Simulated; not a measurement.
# Hf2S: a closer look at a trial structure, part 2 of 3

This session takes a relaxed cell of Hf2S and sets out to see whether it has a gap, which orbitals make up the states near it and how charge is shared, tighten the relaxation and compute its phonons.

DFT PBE, scalar-relativistic, plane waves, PAW. The steps go on from the part before.

## (5) Relaxing to 0.001 eV/Å, on the response runs' mesh and smearing

Contents of input.yaml:

```yaml
crystal:
  lattice:
    - [3.3879991452, -2.9e-09, 0.0]
    - [-1.6939995701, 2.9340933292, 0.0]
    - [0.0, 0.0, 11.8045448204]
  atoms:
    - { symbol: Hf, position: [0.6666666667, 0.3333333333, 0.899377667] }
    - { symbol: Hf, position: [0.3333333333, 0.6666666667, 0.399377667] }
    - { symbol: Hf, position: [0.6666666667, 0.3333333333, 0.600622333] }
    - { symbol: Hf, position: [0.3333333333, 0.6666666667, 0.100622333] }
    - { symbol: S, position: [0.0, 0.0, 0.75] }
    - { symbol: S, position: [0.0, 0.0, 0.25] }
basis:
  ecutwfc: 420
kpoints:
  mp_grid: { grid: [12, 12, 4] }
hamiltonian:
  xc: pbe
scf:
  occupations: { method: fermi_dirac, width: 0.15 }
output:
  forces: true
  stress: true
  eigenvalues: true
relax:
  adjacent_minimum: "off"
  f_tol: 0.001
  max_steps: 60
  cell: { stress_tol: 0.01 }
```

Command:

```console
$ dft run input.yaml --threads 1 --pin off --max-ram 2560MiB --backend cpu --events-out ev --progress --plain --runs-dir out
```

Log:

```text
Warning: RAYON_NUM_THREADS=1 ignored (pool sized by the plan → 1); use --threads N
band count auto-derived: 71 (N_el = 116.0; filled up to band 58; 70 by the electrons, moments and atoms)
Engine: dft, x86_64-unknown-linux-gnu
Pseudopotentials: kind: paw
Pseudopotential: Hf, paw, valence charge 26, recommended cutoff 420 eV (normal), Hf.paw
Pseudopotential: S, paw, valence charge 6, recommended cutoff 420 eV (normal), S.paw
Functional definition: PBE
  parameter kappa = 0.804
  parameter beta = 0.06672455060314922
  exchange = pbe_x(kappa = kappa, mu = beta*pi^2/3)
  correlation = pbe_c(beta = beta)
Crystal: 6 atoms, lattice volume = 117.346 Å³
Basis set: ecut = 420 eV, 2331 PW (Γ), exchange–correlation on 48×48×160 points (8 copies of the dense FFT grid, shifted against one another)
Bands: 71, of which v1, the nominal top of the filled ones, is band 58 counted from 1 (57 counted from 0)
Symmetry: 24 space group operations
Space group: P63/mmc (ITA 194), of the structure as read, at distance tolerance 4.9e-5 Å
k-points: 57 of 576
Non-local potential: Hf, projectors of the file, l = 0: 3, l = 1: 2, l = 2: 2, l = 3: 3
Non-local potential: S, projectors of the file, l = 0: 2, l = 1: 2, l = 2: 2
PAW form: soft (Blöchl's): semilocal exchange-correlation on the pseudo side does not see the compensation charge
PAW one-centre angular grid: Hf, 590 points (default); XC on 64 Gauss nodes
PAW one-centre angular grid: S, 110 points (default); XC on 64 Gauss nodes
Initial density: superposition of atomic densities (neutral atoms: chi_scale 0, normalization atom), corrected by the library's trained network
Initial wavefunctions: pseudopotential atomic-orbital guess
Functional: x = pbe(κ = 0.804, μ = 0.2195149727645171), c = pbe(β = 0.06672455060314922)
SCF iter   1: F=—  HF=-64695.821331 eV  |F-HF|=—  |Δ(HF+E_count)|=         —  Δρ=4.54e-3  dr2=3.15e-2  ethr=1.77e-3  ⟨swp⟩=5.0  Hψ=13053  notcnv=0
preconditioner: auto → Kerker (q_TF=auto, 2.723 Å⁻¹)  [metal: Δε(μ)=0.036 eV  Ē_g=17.263 eV  σ=0.150 eV  W_gap=0.06  n_scr=52 (ndim 8)  ℏωp=35.6 eV  f_vac=0.000  D(μ)=2.55/eV (n_scr^D=6)]
SCF iter   2: F=—  HF=-64695.819592 eV  |F-HF|=—  |Δ(HF+E_count)|=   1.74e-3  Δρ=2.92e-3  dr2=1.56e-2  ethr=2.71e-5  ⟨swp⟩=2.0  Hψ=4994  notcnv=0
SCF iter   3: F=—  HF=-64695.817781 eV  |F-HF|=—  |Δ(HF+E_count)|=   1.81e-3  Δρ=7.15e-4  dr2=1.69e-3  ethr=1.35e-5  ⟨swp⟩=2.0  Hψ=6431  notcnv=0
SCF iter   4: F=—  HF=-64695.817097 eV  |F-HF|=—  |Δ(HF+E_count)|=   6.84e-4  Δρ=4.91e-4  dr2=5.97e-4  ethr=1.46e-6  ⟨swp⟩=2.0  Hψ=6332  notcnv=0
SCF iter   5: F=—  HF=-64695.817068 eV  |F-HF|=—  |Δ(HF+E_count)|=   2.90e-5  Δρ=1.91e-4  dr2=5.54e-5  ethr=5.14e-7  ⟨swp⟩=2.5  Hψ=5938  notcnv=0
SCF iter   6: F=—  HF=-64695.817093 eV  |F-HF|=—  |Δ(HF+E_count)|=   2.51e-5  Δρ=5.10e-5  dr2=4.62e-6  ethr=4.78e-8  ⟨swp⟩=2.0  Hψ=5575  notcnv=0
SCF iter   7: F=—  HF=-64695.817093 eV  |F-HF|=—  |Δ(HF+E_count)|=   2.86e-7  Δρ=1.14e-5  dr2=1.92e-7  ethr=3.98e-9  ⟨swp⟩=2.0  Hψ=6504  notcnv=0
SCF iter   8: F=-64695.817093 eV  HF=-64695.817093 eV  |F-HF|=5.43e-9  |Δ(HF+E_count)|=   2.99e-8  Δρ=3.26e-6  dr2=1.27e-8  ethr=8.62e-11  ⟨swp⟩=6.5  Hψ=17254  notcnv=0
SCF 1 converged in 8 iterations: F = -64695.817093 eV  dr2 = 1.27e-8
relax step   1: F+E_penalty+E_count = -64695.81709290 eV  Δ(F+E_penalty+E_count) = +0.000e0 eV  max|allowed force component| = 1.100e-2 eV/Å  Δτ_max = 0.0000 Å  P = +0.112 GPa  Ω = 117.346 Å³  (8 SCF iters, dr2 threshold 1.00e-7 eV, accepted)
Crystal: 6 atoms, lattice volume = 117.724 Å³
Basis set: ecut = 420 eV, 2295 PW (Γ), exchange–correlation on 48×48×160 points (8 copies of the dense FFT grid, shifted against one another)
Initial density: handed on by an earlier stage of this run
Initial wavefunctions: those handed on with the density
iter 1 solved again at ethr=1.73e-5 eV; its pass at ethr=3.10e-3 eV (dr2=2.00e-2 eV) is discarded
SCF iter   1: F=—  HF=-64695.811256 eV  |F-HF|=—  |Δ(HF+E_count)|=         —  Δρ=2.19e-3  dr2=1.99e-2  ethr=1.73e-5  ⟨swp⟩=1.2  Hψ=17715  notcnv=0
preconditioner: auto → Kerker (q_TF=auto, 2.722 Å⁻¹)  [metal: Δε(μ)=0.024 eV  Ē_g=17.253 eV  σ=0.150 eV  W_gap=0.04  n_scr=52 (ndim 8)  ℏωp=35.6 eV  f_vac=0.000  D(μ)=2.81/eV (n_scr^D=6)]
SCF iter   2: F=—  HF=-64695.808894 eV  |F-HF|=—  |Δ(HF+E_count)|=   2.36e-3  Δρ=1.36e-3  dr2=9.22e-3  ethr=1.72e-5  ⟨swp⟩=1.0  Hψ=4047  notcnv=0
SCF iter   3: F=—  HF=-64695.806913 eV  |F-HF|=—  |Δ(HF+E_count)|=   1.98e-3  Δρ=2.88e-4  dr2=2.93e-4  ethr=7.95e-6  ⟨swp⟩=2.0  Hψ=4568  notcnv=0
SCF iter   4: F=—  HF=-64695.806862 eV  |F-HF|=—  |Δ(HF+E_count)|=   5.05e-5  Δρ=2.38e-4  dr2=1.01e-4  ethr=2.53e-7  ⟨swp⟩=2.0  Hψ=7409  notcnv=0
SCF iter   5: F=—  HF=-64695.806792 eV  |F-HF|=—  |Δ(HF+E_count)|=   7.05e-5  Δρ=8.88e-5  dr2=1.31e-5  ethr=8.73e-8  ⟨swp⟩=2.0  Hψ=6341  notcnv=0
SCF iter   6: F=—  HF=-64695.806790 eV  |F-HF|=—  |Δ(HF+E_count)|=   1.80e-6  Δρ=3.49e-5  dr2=1.50e-6  ethr=1.13e-8  ⟨swp⟩=2.0  Hψ=7393  notcnv=0
SCF iter   7: F=-64695.806790 eV  HF=-64695.806790 eV  |F-HF|=1.63e-7  |Δ(HF+E_count)|=   1.71e-8  Δρ=8.11e-6  dr2=1.25e-7  ethr=5.17e-10  ⟨swp⟩=5.6  Hψ=16658  notcnv=0
SCF 2 converged in 7 iterations: F = -64695.806790 eV  dr2 = 1.25e-7
relax step   2: F+E_penalty+E_count = -64695.80678965 eV  Δ(F+E_penalty+E_count) = +1.030e-2 eV  max|allowed force component| = 1.856e-1 eV/Å  Δτ_max = 0.0117 Å  P = -0.575 GPa  Ω = 117.724 Å³  energy of the carried Pulay correction = -8.598e-5 eV  (7 SCF iters, dr2 threshold 6.00e-7 eV, rejected (line search))
Crystal: 6 atoms, lattice volume = 117.318 Å³
Basis set: ecut = 420 eV, 2307 PW (Γ), exchange–correlation on 48×48×160 points (8 copies of the dense FFT grid, shifted against one another)
iter 1 solved again at ethr=1.26e-5 eV; its pass at ethr=3.10e-3 eV (dr2=1.47e-2 eV) is discarded
SCF iter   1: F=—  HF=-64695.821342 eV  |F-HF|=—  |Δ(HF+E_count)|=         —  Δρ=1.86e-3  dr2=1.48e-2  ethr=1.26e-5  ⟨swp⟩=2.0  Hψ=17063  notcnv=0
preconditioner: auto → Kerker (q_TF=auto, 2.723 Å⁻¹)  [metal: Δε(μ)=0.038 eV  Ē_g=17.256 eV  σ=0.150 eV  W_gap=0.06  n_scr=52 (ndim 8)  ℏωp=35.6 eV  f_vac=0.000  D(μ)=2.59/eV (n_scr^D=6)]
SCF iter   2: F=—  HF=-64695.819633 eV  |F-HF|=—  |Δ(HF+E_count)|=   1.71e-3  Δρ=1.16e-3  dr2=7.06e-3  ethr=1.26e-5  ⟨swp⟩=1.0  Hψ=4048  notcnv=0
SCF iter   3: F=—  HF=-64695.818135 eV  |F-HF|=—  |Δ(HF+E_count)|=   1.50e-3  Δρ=2.66e-4  dr2=2.00e-4  ethr=6.09e-6  ⟨swp⟩=2.0  Hψ=4596  notcnv=0
SCF iter   4: F=—  HF=-64695.818102 eV  |F-HF|=—  |Δ(HF+E_count)|=   3.25e-5  Δρ=2.09e-4  dr2=7.72e-5  ethr=1.73e-7  ⟨swp⟩=2.0  Hψ=7400  notcnv=0
SCF iter   5: F=—  HF=-64695.818065 eV  |F-HF|=—  |Δ(HF+E_count)|=   3.73e-5  Δρ=8.43e-5  dr2=1.57e-5  ethr=6.65e-8  ⟨swp⟩=2.0  Hψ=6330  notcnv=0
SCF iter   6: F=—  HF=-64695.818058 eV  |F-HF|=—  |Δ(HF+E_count)|=   7.13e-6  Δρ=2.07e-5  dr2=8.27e-7  ethr=1.35e-8  ⟨swp⟩=2.0  Hψ=7194  notcnv=0
SCF iter   7: F=—  HF=-64695.818067 eV  |F-HF|=—  |Δ(HF+E_count)|=   8.92e-6  Δρ=5.34e-6  dr2=5.08e-8  ethr=7.13e-10  ⟨swp⟩=2.0  Hψ=7383  notcnv=0
SCF iter   8: F=—  HF=-64695.818067 eV  |F-HF|=—  |Δ(HF+E_count)|=   1.18e-8  Δρ=1.68e-6  dr2=3.36e-9  ethr=4.38e-11  ⟨swp⟩=2.0  Hψ=7268  notcnv=0
SCF iter   9: F=—  HF=-64695.818067 eV  |F-HF|=—  |Δ(HF+E_count)|=  2.33e-10  Δρ=6.42e-7  dr2=4.05e-10  ethr=2.90e-12  ⟨swp⟩=2.0  Hψ=7371  notcnv=0
SCF iter  10: F=—  HF=-64695.818067 eV  |F-HF|=—  |Δ(HF+E_count)|=  7.28e-11  Δρ=1.66e-7  dr2=3.30e-11  ethr=1.00e-12  ⟨swp⟩=2.0  Hψ=5645  notcnv=0
SCF iter  11: F=—  HF=-64695.818067 eV  |F-HF|=—  |Δ(HF+E_count)|=  1.46e-11  Δρ=4.89e-8  dr2=3.32e-12  ethr=1.00e-12  ⟨swp⟩=1.0  Hψ=4047  notcnv=0
SCF iter  12: F=-64695.818067 eV  HF=-64695.818067 eV  |F-HF|=1.46e-11  |Δ(HF+E_count)|=  1.46e-11  Δρ=1.16e-8  dr2=1.44e-13  ethr=1.00e-12  ⟨swp⟩=5.3  Hψ=16770  notcnv=0
SCF 3 converged in 12 iterations: F = -64695.818067 eV  dr2 = 1.44e-13
relax step   3: F+E_penalty+E_count = -64695.81806668 eV  Δ(F+E_penalty+E_count) = -9.738e-4 eV  max|allowed force component| = 1.286e-2 eV/Å  Δτ_max = 0.0008 Å  P = +0.061 GPa  Ω = 117.318 Å³  energy of the carried Pulay correction = +6.296e-6 eV  (12 SCF iters, accepted)
[... 11 lines left out ...]
relax step   4: F+E_penalty+E_count = -64695.81777835 eV  Δ(F+E_penalty+E_count) = +2.883e-4 eV  max|allowed force component| = 1.082e-2 eV/Å  Δτ_max = 0.0017 Å  P = -0.289 GPa  Ω = 117.631 Å³  energy of the carried Pulay correction = -6.484e-5 eV  (6 SCF iters, dr2 threshold 1.45e-8 eV, rejected (line search))
[... 14 lines left out ...]
relax step   5: F+E_penalty+E_count = -64695.81808919 eV  Δ(F+E_penalty+E_count) = -2.251e-5 eV  max|allowed force component| = 8.217e-4 eV/Å  Δτ_max = 0.0009 Å  P = -0.003 GPa  Ω = 117.373 Å³  energy of the carried Pulay correction = -6.340e-6 eV  (10 SCF iters, accepted)
Initial wavefunctions: pseudopotential atomic-orbital guess (no wavefunctions were taken with the density)
iter 1 solved again at ethr=7.35e-8 eV; its pass at ethr=3.10e-3 eV (dr2=8.52e-5 eV) is discarded
SCF iter   1: F=—  HF=-64695.818084 eV  |F-HF|=—  |Δ(HF+E_count)|=         —  Δρ=2.72e-6  dr2=1.20e-9  ethr=7.35e-8  ⟨swp⟩=3.6  Hψ=24164  notcnv=0
eigensolver tolerance schedule: the retry pair's looser diagonalisation over-reported the residual by 71079.56 of it (diagonalisation noise at an unbounded share of the residual, at the tolerance the schedule requests for it); recorded, not acted on — ethr = c·dr2/N_el stays at c = 1.0e-1
preconditioner: auto → Kerker (q_TF=auto, 2.723 Å⁻¹)  [metal: Δε(μ)=0.031 eV  Ē_g=17.252 eV  σ=0.150 eV  W_gap=0.05  n_scr=52 (ndim 8)  ℏωp=35.6 eV  f_vac=0.000  D(μ)=2.62/eV (n_scr^D=6)]
SCF iter   2: F=—  HF=-64695.818103 eV  |F-HF|=—  |Δ(HF+E_count)|=   1.90e-5  Δρ=1.35e-6  dr2=2.38e-10  ethr=1.03e-12  ⟨swp⟩=3.8  Hψ=12236  notcnv=0
SCF iter   3: F=—  HF=-64695.818103 eV  |F-HF|=—  |Δ(HF+E_count)|=   2.34e-9  Δρ=3.97e-7  dr2=2.57e-11  ethr=1.00e-12  ⟨swp⟩=2.1  Hψ=5384  notcnv=0
SCF iter   4: F=—  HF=-64695.818103 eV  |F-HF|=—  |Δ(HF+E_count)|=  2.18e-10  Δρ=1.07e-7  dr2=9.43e-12  ethr=1.00e-12  ⟨swp⟩=1.0  Hψ=4047  notcnv=0
SCF iter   5: F=—  HF=-64695.818103 eV  |F-HF|=—  |Δ(HF+E_count)|=  1.46e-11  Δρ=6.11e-8  dr2=2.78e-12  ethr=1.00e-12  ⟨swp⟩=1.0  Hψ=4047  notcnv=0
SCF iter   6: F=-64695.818103 eV  HF=-64695.818103 eV  |F-HF|=4.37e-11  |Δ(HF+E_count)|=  2.91e-11  Δρ=1.69e-8  dr2=4.47e-13  ethr=1.00e-12  ⟨swp⟩=5.2  Hψ=16657  notcnv=0
SCF 6 converged in 6 iterations: F = -64695.818103 eV  dr2 = 4.47e-13
relax step   6: F+E_penalty+E_count = -64695.81810277 eV  Δ(F+E_penalty+E_count) = -1.358e-5 eV  max|allowed force component| = 8.138e-4 eV/Å  Δτ_max = 0.0000 Å  P = -0.003 GPa  Ω = 117.373 Å³  stress off target by 4.11e-3 GPa  SCF on the basis re-selected at this cell (its energy is not comparable with the rows above)  (6 SCF iters)
basis re-selected at this cell: Δ(F+E_penalty+E_count) = -1.358e-5 eV, ΔP = +0.000 GPa vs the last step (what re-selecting the basis moved, of the pressure what is left beyond the Pulay correction that the steps carried, after the strain that the cell walked since its last selection, with what the two solves' SCF thresholds leave and, on support functions, any second-order correction that the steps lacked; it is no measure of the basis error at this ecutwfc). This SCF's stress stands 4.11e-3 GPa from its target on what of the cell is left free (relax.cell.stress_tol is 1.00e-2 GPa) and its largest allowed force component is 8.14e-4 eV/Å (relax.f_tol is 1.00e-3 eV/Å): within both
SCF converged after 6 iterations
Free energy (F): -64695.818103 eV
Harris-Foulkes:  -64695.818103 eV  (|F-HF|=4.37e-11)
Internal energy: -64695.616074 eV  (E = F + TS)
E sigma→0 (E₀):  -64695.717089 eV
Entropy (-TS):   -0.202029 eV (-33.671 meV/atom)
Fermi energy:    18.137780 eV
--- Per-component energies (eV) ---
  E_band       = 38.398557
  E_kinetic    = 1909.279875
  E_local      = -22398.520596  (includes V_loc(G=0)·N_el)
  E_nonlocal   = -4921.968895
  E_hartree    = 10503.013487
  E_xc         = -1395.913441
  E_vxc        = -1241.974537  (∫ρ·V_xc dr)
  E_paw        = -28909.165312  (= ΣΔE_a)
  E_vpaw       = 5685.555819  (= ΣTr[D̂ρ^β])
  E_aug_tail   = -0.000002  (compensation charges beyond the density's cutoff)
  E_ewald      = -19482.341190
  E_smearing   = -0.202029  (= −TS)
  E_closure    = 0.000000  (closes the sum)
  Σ components = -64695.818103   (vs F -64695.818103, Δ=0.00e0)
--- Forces (eV/Å), atoms counted from 1 ---
  atom   1  Hf    -0.00000000     0.00000000     0.00081379
  atom   2  Hf     0.00000000     0.00000000     0.00081379
  atom   3  Hf    -0.00000000     0.00000000    -0.00081379
  atom   4  Hf     0.00000000    -0.00000000    -0.00081379
  atom   5  S     -0.00000000    -0.00000000    -0.00000000
  atom   6  S      0.00000000     0.00000000     0.00000000
  max |Σ_I F_I| component: 3.24e-17 eV/Å
--- Stress (GPa, compression-positive) ---
       -0.004108       0.000000      -0.000000
        0.000000      -0.004108      -0.000000
       -0.000000      -0.000000      -0.001517
  P = ⅓ Tr σ = -0.0032 GPa (-0.032 kbar)
--- Band table (eV; the first three rows and the last of 57) ---
  k-point 0: bands = ["-44.1192", "-44.1166", "-44.0775", "-44.0749", "-13.1264", "-13.0200", "-12.7044", "-12.6323", "-12.6323", "-12.6240", "-12.6240", "-12.5885", "-12.5416", "-12.5416", "-12.5331", "-12.5331", "2.7824", "2.8916", "5.9107", "5.9126", "5.9126", "5.9214", "5.9235", "5.9235", "5.9235", "5.9235", "5.9285", "5.9285", "5.9328", "5.9340", "5.9454", "5.9490", "5.9518", "5.9547", "5.9547", "5.9548", "5.9548", "5.9570", "5.9600", "5.9600", "5.9670", "5.9670", "5.9900", "5.9900", "5.9934", "5.9934", "10.3225", "11.2389", "13.5483", "14.7566", "14.7566", "14.9321", "14.9321", "15.1421", "16.4919", "17.9809", "18.1318", "18.6382", "18.6382", "18.7183", "18.7183", "19.0005", "19.0005", "20.0698", "20.0698", "20.5991", "20.9103", "20.9103", "21.2651", "21.3201", "21.3201"]
  k-point 1: bands = ["-44.1189", "-44.1170", "-44.0771", "-44.0752", "-13.1138", "-13.0399", "-12.6831", "-12.6312", "-12.6312", "-12.6253", "-12.6253", "-12.6025", "-12.5402", "-12.5402", "-12.5342", "-12.5342", "2.7980", "2.8753", "5.9117", "5.9138", "5.9138", "5.9188", "5.9208", "5.9208", "5.9249", "5.9249", "5.9279", "5.9279", "5.9336", "5.9355", "5.9437", "5.9474", "5.9540", "5.9555", "5.9555", "5.9562", "5.9562", "5.9572", "5.9600", "5.9600", "5.9656", "5.9656", "5.9900", "5.9900", "5.9934", "5.9934", "10.4260", "11.0561", "13.8072", "14.7807", "14.7807", "14.9030", "14.9047", "14.9047", "16.6298", "17.4454", "18.5787", "18.5787", "18.6624", "18.6624", "18.7614", "19.2442", "19.2442", "20.1248", "20.1248", "20.1833", "20.6102", "20.6102", "21.1270", "21.1270", "21.6914"]
  k-point 2: bands = ["-44.1180", "-44.1180", "-44.0762", "-44.0762", "-13.0803", "-13.0803", "-12.6394", "-12.6394", "-12.6284", "-12.6284", "-12.6284", "-12.6284", "-12.5371", "-12.5371", "-12.5371", "-12.5371", "2.8363", "2.8363", "5.9146", "5.9146", "5.9170", "5.9170", "5.9170", "5.9170", "5.9264", "5.9264", "5.9264", "5.9264", "5.9354", "5.9354", "5.9444", "5.9444", "5.9565", "5.9565", "5.9567", "5.9567", "5.9567", "5.9567", "5.9623", "5.9623", "5.9623", "5.9623", "5.9900", "5.9900", "5.9934", "5.9934", "10.7062", "10.7062", "14.3640", "14.3640", "14.8411", "14.8411", "14.8411", "14.8411", "16.9666", "16.9666", "18.5798", "18.5798", "18.5798", "18.5798", "19.4966", "19.4966", "19.7398", "19.7398", "19.7398", "19.7398", "20.7434", "20.7434", "20.7434", "20.7434", "22.3656"]
  k-point 56: bands = ["-44.0794", "-44.0794", "-44.0770", "-44.0770", "-12.9678", "-12.9678", "-12.9345", "-12.9345", "-12.9148", "-12.9148", "-12.7405", "-12.7405", "-12.6722", "-12.6722", "-12.6311", "-12.6311", "4.0355", "4.0355", "5.9232", "5.9232", "5.9307", "5.9307", "5.9327", "5.9327", "5.9329", "5.9329", "5.9389", "5.9389", "5.9413", "5.9413", "5.9468", "5.9468", "5.9476", "5.9476", "5.9511", "5.9511", "5.9587", "5.9587", "5.9618", "5.9618", "5.9787", "5.9787", "5.9788", "5.9788", "6.0070", "6.0070", "11.7603", "11.7603", "11.9129", "11.9129", "12.5996", "12.5996", "16.4837", "16.4837", "16.8989", "16.8989", "17.3518", "17.3518", "18.3321", "18.3321", "20.2816", "20.2816", "20.8696", "20.8696", "21.4146", "21.4146", "22.0177", "22.0177", "22.2534", "22.2534", "23.7612"]
--- Relaxed structure (5 steps of the walk, 3 accepted, 1 SCFs on fresh bases) ---
  F+E_penalty+E_count = -64695.81810277 eV   max|allowed force component| = 8.138e-4 eV/Å   (the final SCF, on the basis selected at the relaxed cell)
  cell:  # Å, volume = 117.3734 Å³
    - [3.382503228572148, -2.8886819493200606e-9, 0.0]
    - [-1.6912516117844019, 2.9293337257707033, 0.0]
    - [0.0, 0.0, 11.84574673024423]
  atoms:
    - { symbol: Hf, position: [0.6666666666666666, 0.3333333333333333, 0.899383574350404] }
    - { symbol: Hf, position: [0.33333333333333337, 0.6666666666666666, 0.399383574350404] }
    - { symbol: Hf, position: [0.6666666666666666, 0.3333333333333333, 0.6006164256495962] }
    - { symbol: Hf, position: [0.33333333333333337, 0.6666666666666666, 0.10061642564959614] }
    - { symbol: S, position: [-2.2220261588357855e-34, -1.1012882346796564e-33, 0.7500000000000002] }
    - { symbol: S, position: [-1.8932637697203934e-34, 1.0867016351419109e-33, 0.25] }
```

Wall time 2.7 min (1 thread of Intel Xeon Platinum 8259CL at 2.50GHz (Skylake/Cascade Lake), shared host); peak memory 0.69 GiB.

Step by step:

| step | energy from step 1 (eV/cell) | largest force component (eV/Å) | pressure (GPa) | volume (Å³) |
| --- | --- | --- | --- | --- |
| 1 | 0.0000 | 0.0110 | 0.11 | 117.35 |
| 2 | 0.0103 | 0.1856 | -0.57 | 117.72 |
| 3 | -0.0010 | 0.0129 | 0.06 | 117.32 |
| 4 | -0.0007 | 0.0108 | -0.29 | 117.63 |
| 5 | -0.0010 | 0.0008 | 0.00 | 117.37 |
| 6 | -0.0010 | 0.0008 | 0.00 | 117.37 |

Step 1 is the start. Step 6 repeats the geometry before it on a plane-wave basis chosen anew for that cell, so its energy need not be comparable with the rows above. Steps 2, 4 were tried and not accepted.

|  | before | after | change |
| --- | --- | --- | --- |
| a (Å) | 3.388 | 3.383 | -0.2 % |
| b (Å) | 3.388 | 3.383 | -0.2 % |
| c (Å) | 11.805 | 11.846 | +0.3 % |
| volume (Å³/atom) | 19.56 | 19.56 | 0.0 % |
| shortest distance (Å) | 2.634 | 2.635 | +0.1 % |
| space group (0.01 Å) | P6_3/mmc | P6_3/mmc | same |

Forces and stress were held to the start's 24 operations: a distortion of lower symmetry was not tested.

[end of part 2 of 3]
